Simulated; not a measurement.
# Diffusion barrier of H in TiO2, part 2 of 3

How high is the barrier in TiO2 when interstitial H hops to an equivalent place? Supercell of 36 sites with charge +1; relaxed ends, then a climbing-image band.

DFT PBE, scalar-relativistic, plane waves, PAW. Earlier steps stand in the parts before.

## 4. Changing settings: xc_grid 4, hubbard.sites [{species: Ti, l: d, u_eff: 4.0}], hubbard.double_counting fll

The input, input.yaml:

```yaml
crystal:
  lattice:
    - [4.6433175423, 0.0, 0.0]
    - [0.0, 4.6433175423, 0.0]
    - [0.0, 0.0, 2.9638680069]
  atoms:
    - { symbol: Ti, position: [0.5, 0.5, 0.0] }
    - { symbol: Ti, position: [0.0, 0.0, 0.5] }
    - { symbol: O, position: [0.6948714493, 0.6948714493, 0.5] }
    - { symbol: O, position: [0.8051285507, 0.1948714493, 0.0] }
    - { symbol: O, position: [0.1948714493, 0.8051285507, 0.0] }
    - { symbol: O, position: [0.3051285507, 0.3051285507, 0.5] }
basis:
  ecutwfc: 420
  xc_grid: 4
kpoints:
  mp_grid: { grid: [6, 6, 10] }
hamiltonian:
  xc: pbe
  hubbard: { sites: [{ species: Ti, l: d, u_eff: 4.0 }], double_counting: fll }
scf:
  occupations: { method: gaussian, width: 0.02 }
output:
  forces: true
  eigenvalues: true
  stress: true
```

Started as:

```bash
dft run input.yaml --threads 8 --pin off --max-ram 20480MiB --backend cpu --events-out ev --progress --plain --runs-dir out
```

Log, shortened:

```text
Warning: RAYON_NUM_THREADS=8 ignored (pool sized by the plan → 8); use --threads N
Ti: projections on atomic orbitals take those of the free atom [Ne] 3s2 3p6 3d2 4s2, of charge +0.00 (hamiltonian.pseudopotentials.projection_atoms); the dataset's partial waves leave at most 4.1e-7 of an orbital's norm unspanned inside its sphere
[...]
  atom   3  O      0.00442604     0.00442604     0.00000000
  atom   4  O     -0.00442604     0.00442604     0.00000000
  atom   5  O      0.00442604    -0.00442604     0.00000000
  atom   6  O     -0.00442604    -0.00442604     0.00000000
[...]
--- Stress (GPa, compression-positive) ---
        1.846242       0.000000       0.000000
        0.000000       1.846242       0.000000
        0.000000       0.000000       6.530417
  P = ⅓ Tr σ = 3.4076 GPa (34.076 kbar)
--- Band table (eV; the first three rows and the last of 60) ---
[...]
Occupation matrices written to <dir>
```

It took 1.2 s on 8 threads of Intel Xeon Platinum 8488C (Sapphire Rapids), shared host; peak memory 0.65 GiB.

```csv
run,ending,energy change,pressure (GPa),gap (eV),force (eV/Å),cycles,time
step 3,converged,0,0.0,1.86,0.00,-,5.9 s
variant,converged,+1.09 eV/atom (U changed: no physical gain or loss),3.4,2.28,0.01,9,1.2 s
```

Changing the numerical grids and Hubbard U moves the energy by +1.09 eV/atom, and the pressure goes from 0.0 to 3.4 GPa and the gap on the mesh goes from 1.86 to 2.28 eV. The U term adds an energy of its own, so the shift says nothing about which run is better.

## 5. Relaxing the first end

The supercell's rows are -1 -1 0; 1 -1 0; 0 0 3 in vectors of the relaxed cell. Atom 37 is the H that will move.

The input, input.yaml:

```yaml
crystal:
  lattice:
    - [-4.6433175423, -4.6433175423, 0.0]
    - [4.6433175423, -4.6433175423, 0.0]
    - [0.0, 0.0, 8.8916040206]
  atoms:
    - { symbol: Ti, position: [0.0, 0.5, 0.0] }
    - { symbol: Ti, position: [0.0, 0.5, 0.3333333333] }
    - { symbol: Ti, position: [0.0, 0.5, 0.6666666667] }
    - { symbol: Ti, position: [0.5, 0.0, 0.0] }
    - { symbol: Ti, position: [0.5, 0.0, 0.3333333333] }
    - { symbol: Ti, position: [0.5, 0.0, 0.6666666667] }
    - { symbol: Ti, position: [1.0, 0.0, 0.1666666667] }
    - { symbol: Ti, position: [1.0, 0.0, 0.5] }
    - { symbol: Ti, position: [1.0, 0.0, 0.8333333333] }
    - { symbol: Ti, position: [0.5, 0.5, 0.1666666667] }
    - { symbol: Ti, position: [0.5, 0.5, 0.5] }
    - { symbol: Ti, position: [0.5, 0.5, 0.8333333333] }
    - { symbol: O, position: [0.8051285507, 0.5, 0.1666666667] }
    - { symbol: O, position: [0.8051285507, 0.5, 0.5] }
    - { symbol: O, position: [0.8051285507, 0.5, 0.8333333333] }
    - { symbol: O, position: [0.3051285507, 0.0, 0.1666666667] }
    - { symbol: O, position: [0.3051285507, 0.0, 0.5] }
    - { symbol: O, position: [0.3051285507, 0.0, 0.8333333333] }
    - { symbol: O, position: [0.0, 0.8051285507, 0.0] }
    - { symbol: O, position: [0.0, 0.8051285507, 0.3333333333] }
    - { symbol: O, position: [0.0, 0.8051285507, 0.6666666667] }
    - { symbol: O, position: [0.5, 0.3051285507, 0.0] }
    - { symbol: O, position: [0.5, 0.3051285507, 0.3333333333] }
    - { symbol: O, position: [0.5, 0.3051285507, 0.6666666667] }
    - { symbol: O, position: [0.0, 0.1948714493, 0.3333333333] }
    - { symbol: O, position: [0.0, 0.1948714493, 0.6666666667] }
    - { symbol: O, position: [0.0, 0.1948714493, 0.0] }
    - { symbol: O, position: [0.5, 0.6948714493, 0.3333333333] }
    - { symbol: O, position: [0.5, 0.6948714493, 0.6666666667] }
    - { symbol: O, position: [0.5, 0.6948714493, 0.0] }
    - { symbol: O, position: [0.1948714493, 0.5, 0.1666666667] }
    - { symbol: O, position: [0.1948714493, 0.5, 0.5] }
    - { symbol: O, position: [0.1948714493, 0.5, 0.8333333333] }
    - { symbol: O, position: [0.6948714493, 0.0, 0.1666666667] }
    - { symbol: O, position: [0.6948714493, 0.0, 0.5] }
    - { symbol: O, position: [0.6948714493, 0.0, 0.8333333333] }
    - { symbol: H, position: [0.7394507466, 0.7685769167, 0.0836286246] }
total_charge: 1
basis:
  ecutwfc: 420
  xc_grid: 2
kpoints:
  mp_grid: { grid: [2, 2, 2], shift: [0.5, 0.5, 0.5] }
hamiltonian:
  xc: pbe
scf:
  occupations: { method: gaussian, width: 0.02 }
output:
  forces: true
  stress: false
  eigenvalues: true
relax:
  adjacent_minimum: "off"
  f_tol: 0.02
  max_steps: 60
```

Started as:

```bash
dft run input.yaml --threads 8 --pin off --max-ram 20480MiB --backend cpu --events-out ev --progress --plain --runs-dir out
```

Log, shortened:

```text
Warning: RAYON_NUM_THREADS=8 ignored (pool sized by the plan → 8); use --threads N
[...]
[... 3 set-up lines as earlier in the session ...]
Pseudopotential: H, paw, valence charge 1, recommended cutoff 420 eV (normal), H.paw
[... 1 set-up line as earlier in the session ...]
[...]
Crystal: 37 atoms, lattice volume = 383.413 Å³
[...]
Fermi energy:    9.745693 eV
[...]
--- Forces (eV/Å), atoms counted from 1 ---
  atom   1  Ti    -0.00152586    -0.00154226     0.00351072
  atom   2  Ti    -0.00294573    -0.00147781    -0.00609787
  atom   3  Ti     0.00230502    -0.00028013     0.00238906
  atom   4  Ti    -0.00290852    -0.00103737     0.01010055
  atom   5  Ti    -0.00330332    -0.00203618    -0.01197230
  atom   6  Ti     0.00213074     0.00039443     0.00023703
  atom   7  Ti    -0.00234517    -0.00137132     0.00142093
  atom   8  Ti     0.00049160     0.00059717    -0.00868118
[...]
--- Band table (eV) ---
```

## 6. More of the same log: H interstitial, charge +1, atoms relaxed

Output, continued, shortened:

```text
[...]
--- Relaxed structure (11 steps of the walk, 10 accepted, 0 SCFs on fresh bases) ---
  F+E_penalty+E_count = -43690.46561574 eV   max|allowed force component| = 1.581e-2 eV/Å
  atoms:
    - { symbol: Ti, position: [-0.006461404675188465, 0.5092964008013336, -0.003886042690711807] }
    - { symbol: Ti, position: [-0.005787018006376932, 0.509847569173764, 0.33272470072277904] }
[...]
    - { symbol: O, position: [0.1964801296938978, 0.49578446623661865, 0.8312063969782191] }
    - { symbol: O, position: [0.7060121590644806, -0.03684094445592362, 0.16439811739266091] }
    - { symbol: O, position: [0.6938259872436319, -0.005316949131141113, 0.4975331968837184] }
    - { symbol: O, position: [0.6938137795379751, -0.0053174622029018015, 0.8313092897865835] }
    - { symbol: H, position: [0.7234518627610089, 0.8134999433069483, 0.16429520267773218] }
```

It took 50 s on 8 threads of Intel Xeon Platinum 8488C (Sapphire Rapids), shared host; peak memory 1.6 GiB.

Relaxation path:

```csv
step,energy from step 1 (eV/cell),largest force component (eV/Å)
1,0.0000,1.7412
2,-0.6915,1.0941
3,-1.2948,1.8069
4,-1.9551,1.1010
5,-2.0355,3.7014
6,-2.3282,1.1295
7,-2.4148,0.3339
8x,-2.4016,0.6769
9,-2.4583,0.1218
10,-2.4701,0.0323
11,-2.4706,0.0158
```

Step 1 is the start. 1 step was tried and not accepted (marked x).

The atom that moved most is H37, by 0.78 Å.

## 7. Nudged elastic band, a jump of 0.92 Å

The first end is the relaxed cell above; the second is its image under a symmetry operation of the host.

The input, input.yaml:

```yaml
crystal:
  lattice:
    - [-4.6433175423, -4.6433175423, 0.0]
    - [4.6433175423, -4.6433175423, 0.0]
    - [0.0, 0.0, 8.8916040206]
  atoms:
    - { symbol: Ti, position: [-0.0069052641, 0.510796497, -0.0016372026] }
    - { symbol: Ti, position: [-0.0062308775, 0.5113476654, 0.3349735408] }
    - { symbol: Ti, position: [0.0138054989, 0.4843285099, 0.6666556046] }
    - { symbol: Ti, position: [0.4882807483, 0.0056726789, -0.0097117355] }
    - { symbol: Ti, position: [0.4881709301, 0.005409443, 0.3430880033] }
    - { symbol: Ti, position: [0.5006857538, 0.018743879, 0.6666990796] }
    - { symbol: Ti, position: [1.0221444485, 0.0259890849, 0.1666985457] }
    - { symbol: Ti, position: [0.9902658741, -0.0090540633, 0.5004203938] }
    - { symbol: Ti, position: [0.9903767362, -0.0096544339, 0.8330172251] }
    - { symbol: Ti, position: [0.482811722, 0.4902141809, 0.1667306601] }
    - { symbol: Ti, position: [0.5061776274, 0.5119698528, 0.4997785333] }
    - { symbol: Ti, position: [0.5055517389, 0.512237533, 0.8335732971] }
    - { symbol: O, position: [0.8038827331, 0.5159058013, 0.1666666516] }
    - { symbol: O, position: [0.8051396969, 0.5020655584, 0.4995669426] }
    - { symbol: O, position: [0.8051174045, 0.5020217757, 0.8337445896] }
    - { symbol: O, position: [0.3114095052, 0.0031909611, 0.1666681656] }
    - { symbol: O, position: [0.3051584761, -2.109e-05, 0.5013261609] }
    - { symbol: O, position: [0.3051532166, 2.109e-05, 0.8320328012] }
    - { symbol: O, position: [0.0071677841, 0.8071041677, -0.0006117803] }
    - { symbol: O, position: [0.0072697517, 0.8071617375, 0.3339535184] }
    - { symbol: O, position: [-9.09677e-05, 0.8057487822, 0.6666308192] }
    - { symbol: O, position: [0.5056837119, 0.2978920684, 0.0020162038] }
    - { symbol: O, position: [0.5056575116, 0.2979005498, 0.3313457009] }
    - { symbol: O, position: [0.5021031436, 0.3032205973, 0.6666639685] }
    - { symbol: O, position: [-0.0037979525, 0.1965200327, 0.3329379304] }
    - { symbol: O, position: [-0.0013443283, 0.1928675053, 0.6666342247] }
    - { symbol: O, position: [-0.0038108479, 0.1965143186, 0.0004139427] }
    - { symbol: O, position: [0.4954790909, 0.6922201241, 0.3327792737] }
    - { symbol: O, position: [0.5003992454, 0.6926826433, 0.6666666818] }
    - { symbol: O, position: [0.4955190248, 0.6922113096, 0.0005645331] }
    - { symbol: O, position: [0.1944249073, 0.4942413847, 0.166668279] }
    - { symbol: O, position: [0.1960072815, 0.4973007967, 0.4998947511] }
    - { symbol: O, position: [0.1960362702, 0.4972845625, 0.8334552371] }
    - { symbol: O, position: [0.7055682996, -0.0353408482, 0.1666469575] }
    - { symbol: O, position: [0.6933821278, -0.0038168529, 0.499782037] }
    - { symbol: O, position: [0.6933699201, -0.003817366, 0.8335581299] }
    - { symbol: H, position: [0.7230080033, 0.8150000395, 0.1665440428] }
total_charge: 1
basis:
  ecutwfc: 420
  xc_grid: 2
kpoints:
  mp_grid: { grid: [2, 2, 2], shift: [0.5, 0.5, 0.5] }
hamiltonian:
  xc: pbe
scf:
  occupations: { method: gaussian, width: 0.02 }
output:
  forces: true
neb:
  images: 5
  f_tol: 0.05
  max_iterations: 70
  order_check: false
  final_atoms:
    - { symbol: Ti, position: [0.0117192517, 0.4943273211, -0.0097117355] }
    - { symbol: Ti, position: [0.0118290699, 0.494590557, 0.3430880033] }
    - { symbol: Ti, position: [-0.0006857538, 0.481256121, 0.6666990796] }
    - { symbol: Ti, position: [0.5069052641, -0.010796497, -0.0016372026] }
    - { symbol: Ti, position: [0.5062308775, -0.0113476654, 0.3349735408] }
    - { symbol: Ti, position: [0.4861945011, 0.0156714901, 0.6666556046] }
    - { symbol: Ti, position: [1.017188278, 0.0097858191, 0.1667306601] }
    - { symbol: Ti, position: [0.9938223726, -0.0119698528, 0.4997785333] }
    - { symbol: Ti, position: [0.9944482611, -0.012237533, 0.8335732971] }
    - { symbol: Ti, position: [0.4778555515, 0.4740109151, 0.1666985457] }
    - { symbol: Ti, position: [0.5097341259, 0.5090540633, 0.5004203938] }
    - { symbol: Ti, position: [0.5096232638, 0.5096544339, 0.8330172251] }
    - { symbol: O, position: [0.7944317004, 0.5353408482, 0.1666469575] }
    - { symbol: O, position: [0.8066178722, 0.5038168529, 0.499782037] }
    - { symbol: O, position: [0.8066300799, 0.503817366, 0.8335581299] }
    - { symbol: O, position: [0.3055750927, 0.0057586153, 0.166668279] }
    - { symbol: O, position: [0.3039927185, 0.0026992033, 0.4998947511] }
    - { symbol: O, position: [0.3039637298, 0.0027154375, 0.8334552371] }
    - { symbol: O, position: [0.0044809752, 0.8077886904, 0.0005645331] }
    - { symbol: O, position: [0.0045209091, 0.8077798759, 0.3327792737] }
    - { symbol: O, position: [-0.0003992454, 0.8073173567, 0.6666666818] }
    - { symbol: O, position: [0.5038108479, 0.3034856814, 0.0004139427] }
    - { symbol: O, position: [0.5037979525, 0.3034799673, 0.3329379304] }
    - { symbol: O, position: [0.5013443283, 0.3071324947, 0.6666342247] }
    - { symbol: O, position: [-0.0056575116, 0.2020994502, 0.3313457009] }
    - { symbol: O, position: [-0.0021031436, 0.1967794027, 0.6666639685] }
    - { symbol: O, position: [-0.0056837119, 0.2021079316, 0.0020162038] }
    - { symbol: O, position: [0.4927302483, 0.6928382625, 0.3339535184] }
    - { symbol: O, position: [0.5000909677, 0.6942512178, 0.6666308192] }
    - { symbol: O, position: [0.4928322159, 0.6928958323, -0.0006117803] }
    - { symbol: O, position: [0.1885904948, 0.4968090389, 0.1666681656] }
    - { symbol: O, position: [0.1948415239, 0.50002109, 0.5013261609] }
    - { symbol: O, position: [0.1948467834, 0.49997891, 0.8320328012] }
    - { symbol: O, position: [0.6961172669, -0.0159058013, 0.1666666516] }
    - { symbol: O, position: [0.6948603031, -0.0020655584, 0.4995669426] }
    - { symbol: O, position: [0.6948825955, -0.0020217757, 0.8337445896] }
    - { symbol: H, position: [0.7769919967, 0.6849999605, 0.1665440428] }
```

Started as:

```bash
dft run input.yaml --threads 8 --pin off --max-ram 20480MiB --backend cpu --events-out ev --progress --plain --runs-dir out
```

Log, shortened:

```text
Warning: neb: disabling space-group detection — the band's intermediate images generally break the endpoint symmetry, so no spatial operation reduces the k-mesh or symmetrises the density, except that a semilocal band can use its path's symmetry ahead of convergence; time reversal is [...]
Warning: RAYON_NUM_THREADS=8 ignored (pool sized by the plan → 8); use --threads N
[...]
[... 3 set-up lines as earlier in the session ...]
[...]
k-points: 4 of 8 (time reversal used)
[...]
SCF iter   1: F=—  HF=-43690.513491 eV  |F-HF|=—  |Δ(HF+E_count)|=         —  Δρ=7.63e-3  dr2=2.34e-1  ethr=1.77e-3  ⟨swp⟩=4.8  Hψ=2672  notcnv=0  defer=30
[...]
NSCF: frozen V_eff on 4 k-points
NEB image 6
[...]
NSCF: frozen V_eff on 4 k-points
NEB end point (image 0): max|allowed force component| = 1.572e-2 eV/Å (the criterion of neb.relax_end_points is 1.000e-2)
NEB end point (image 6): max|allowed force component| = 1.575e-2 eV/Å (the criterion of neb.relax_end_points is 1.000e-2)
NEB image 1
[...]
NEB image 2
[...]
SCF iter   9: F=—  HF=-43689.570176 eV  |F-HF|=—  |Δ(HF+E_count)|=   7.42e-7  Δρ=9.60e-6  dr2=3.92e-7  ethr=9.65e-10  ⟨swp⟩=2.0  Hψ=988  notcnv=0  defer=120
```

## 8. The output, continued: climbing-image band for the jump of H by 0.92 Å

Output, continued, shortened:

```text
SCF iter  10: F=-43689.570176 eV  HF=-43689.570176 eV  |F-HF|=1.14e-9  |Δ(HF+E_count)|=   8.23e-8  Δρ=4.58e-6  dr2=8.36e-8  ethr=3.47e-11  ⟨swp⟩=4.0  Hψ=2272  notcnv=0
[...]
NEB image 3
[...]
NEB image 4
[...]
NEB image 5
[...]
SCF iter  10: F=-43690.098980 eV  HF=-43690.098980 eV  |F-HF|=9.47e-9  |Δ(HF+E_count)|=   3.53e-8  Δρ=4.34e-6  dr2=7.00e-8  ethr=3.47e-11  ⟨swp⟩=3.0  Hψ=2356  notcnv=0
[...]
    - { symbol: O, position: [0.19242796538832477, 0.49513555977812485, 0.8335782680826959] }
    - { symbol: O, position: [0.709008672457631, -0.0628865189441506, 0.1666560875771912] }
    - { symbol: O, position: [0.6957963126793791, -0.0065987847149607815, 0.49976638789214184] }
    - { symbol: O, position: [0.6958145343063677, -0.0066095952707919126, 0.8335753851516015] }
    - { symbol: H, position: [0.7500001377978724, 0.749999801386068, 0.16665581515495043] }
```

It took 6.1 min on 8 threads of Intel Xeon Platinum 8488C (Sapphire Rapids), shared host; peak memory 3.8 GiB.

## 9. Images and barrier

The 5 inner images lie between the fixed ends 0 and 6. Energy is taken from image 0, and the path length is the program's own coordinate along the band.

| image | path (Å) | energy (eV) | O34–H37 (Å) | O13–H37 (Å) | H37 x y z (Å) | band force (eV/Å) |
| --- | --- | --- | --- | --- | --- | --- |
| 0 | 0.000 | 0.0000 | 0.99 | 2.03 | 0.43 -7.14 1.48 | - |
| 1 | 0.252 | 0.0267 | 1.00 | 1.85 | 0.32 -7.12 1.48 | 0.026 |
| 2 | 0.504 | 0.1529 | 1.05 | 1.58 | 0.18 -7.06 1.48 | 0.020 |
| 3* | 0.756 | 0.3606 | 1.26 | 1.26 | 0.00 -6.96 1.48 | 0.016 |
| 4 | 1.008 | 0.1529 | 1.58 | 1.05 | -0.18 -6.87 1.48 | 0.020 |
| 5 | 1.260 | 0.0267 | 1.85 | 1.00 | -0.32 -6.81 1.48 | 0.026 |
| 6 | 1.512 | 0.0000 | 2.03 | 0.99 | -0.43 -6.79 1.48 | - |

The star marks the climbing image.

image, energy (eV) and a bar:
```
        0      0.000 
        1      0.027 ##
        2      0.153 #############
        3      0.361 ##############################
        4      0.153 #############
        5      0.027 ##
        6      0.000
```

The top of the band by iteration:

```csv
iteration,highest image above image 0 (eV),largest band force (eV/Å)
1,1.1161,2.488
2,0.5946,1.944
3,0.5604,2.974
4,0.3881,0.580
5,0.3830,0.288
6,0.3784,0.113
7,0.3727,0.169
8,0.3668,0.161
9,0.3636,0.125
10,0.3620,0.139
11,0.3612,0.071
12,0.3609,0.051
13,0.3606,0.026
```

Positions (Å) of images 0, 3, 6:

```xyz
37
Lattice="-4.643 -4.643 0.000 4.643 -4.643 0.000 0.000 0.000 8.892" Properties=species:S:1:pos:R:3 pbc="T T T" image=0 dE=0.0000
Ti    2.404   -2.340   -0.015
Ti    2.403   -2.345    2.978
Ti    2.185   -2.313    5.928
Ti   -2.241   -2.294   -0.086
Ti   -2.242   -2.292    3.051
Ti   -2.238   -2.412    5.928
Ti   -4.625   -4.867    1.482
Ti   -4.640   -4.556    4.450
Ti   -4.643   -4.554    7.407
Ti    0.034   -4.518    1.483
Ti    0.027   -4.728    4.444
Ti    0.031   -4.726    7.412
O    -1.337   -6.128    1.482
O    -1.407   -6.070    4.442
O    -1.407   -6.069    7.413
O    -1.431   -1.461    1.482
O    -1.417   -1.417    4.458
O    -1.417   -1.417    7.398
O     3.714   -3.781   -0.005
O     3.714   -3.782    2.969
O     3.742   -3.741    5.927
O    -0.965   -3.731    0.018
O    -0.965   -3.731    2.946
O    -0.923   -3.739    5.928
O     0.930   -0.895    2.960
O     0.902   -0.889    5.927
O     0.930   -0.895    0.004
O     0.914   -5.515    2.959
O     0.893   -5.540    5.928
O     0.913   -5.515    0.005
O     1.392   -3.198    1.482
O     1.399   -3.219    4.445
O     1.399   -3.219    7.411
O    -3.440   -3.112    1.482
O    -3.237   -3.202    4.444
O    -3.237   -3.202    7.412
H     0.427   -7.141    1.481
37
Lattice="-4.643 -4.643 0.000 4.643 -4.643 0.000 0.000 0.000 8.892" Properties=species:S:1:pos:R:3 pbc="T T T" image=3 dE=0.3606
Ti    2.367   -2.411   -0.045
Ti    2.367   -2.414    3.009
Ti    2.228   -2.276    5.928
Ti   -2.367   -2.232   -0.045
Ti   -2.367   -2.230    3.009
Ti   -2.228   -2.367    5.928
Ti   -4.584   -4.821    1.482
Ti   -4.634   -4.571    4.450
Ti   -4.636   -4.570    7.405
Ti   -0.060   -4.466    1.482
Ti   -0.010   -4.716    4.450
Ti   -0.007   -4.716    7.405
O    -1.059   -6.286    1.482
O    -1.382   -6.086    4.444
O    -1.382   -6.086    7.412
O    -1.406   -1.487    1.482
O    -1.405   -1.451    4.444
O    -1.406   -1.451    7.412
O     3.676   -3.838   -0.033
O     3.676   -3.838    2.998
O     3.741   -3.770    5.928
O    -0.995   -3.768    0.031
O    -0.995   -3.768    2.934
O    -0.922   -3.739    5.928
O     0.995   -0.875    2.934
O     0.922   -0.904    5.928
O     0.995   -0.875    0.031
O     0.967   -5.448    2.998
O     0.902   -5.517    5.928
O     0.967   -5.448   -0.033
O     1.406   -3.156    1.482
O     1.405   -3.193    4.444
O     1.406   -3.193    7.412
O    -3.584   -3.000    1.482
O    -3.261   -3.200    4.444
O    -3.262   -3.200    7.412
H     0.000   -6.965    1.482
37
Lattice="-4.643 -4.643 0.000 4.643 -4.643 0.000 0.000 0.000 8.892" Properties=species:S:1:pos:R:3 pbc="T T T" image=6 dE=0.0000
Ti    2.241   -2.350   -0.086
Ti    2.242   -2.351    3.051
Ti    2.238   -2.231    5.928
Ti   -2.404   -2.304   -0.015
Ti   -2.403   -2.298    2.978
Ti   -2.185   -2.330    5.928
Ti   -4.678   -4.769    1.483
Ti   -4.670   -4.559    4.444
Ti   -4.674   -4.561    7.412
Ti   -0.018   -4.420    1.482
Ti   -0.003   -4.731    4.450
Ti    0.000   -4.733    7.407
O    -1.203   -6.175    1.482
O    -1.406   -6.085    4.444
O    -1.406   -6.085    7.412
O    -1.392   -1.446    1.482
O    -1.399   -1.424    4.445
O    -1.399   -1.424    7.411
O     3.730   -3.772    0.005
O     3.730   -3.772    2.959
O     3.750   -3.747    5.928
O    -0.930   -3.749    0.004
O    -0.930   -3.748    2.960
O    -0.902   -3.754    5.927
O     0.965   -0.912    2.946
O     0.923   -0.904    5.928
O     0.965   -0.912    0.018
O     0.929   -5.505    2.969
O     0.902   -5.546    5.927
O     0.929   -5.506   -0.005
O     1.431   -3.183    1.482
O     1.417   -3.226    4.458
O     1.417   -3.226    7.398
O    -3.306   -3.158    1.482
O    -3.236   -3.217    4.442
O    -3.236   -3.217    7.413
H    -0.427   -6.788    1.481
```

(Continued in part 3 of 3.)
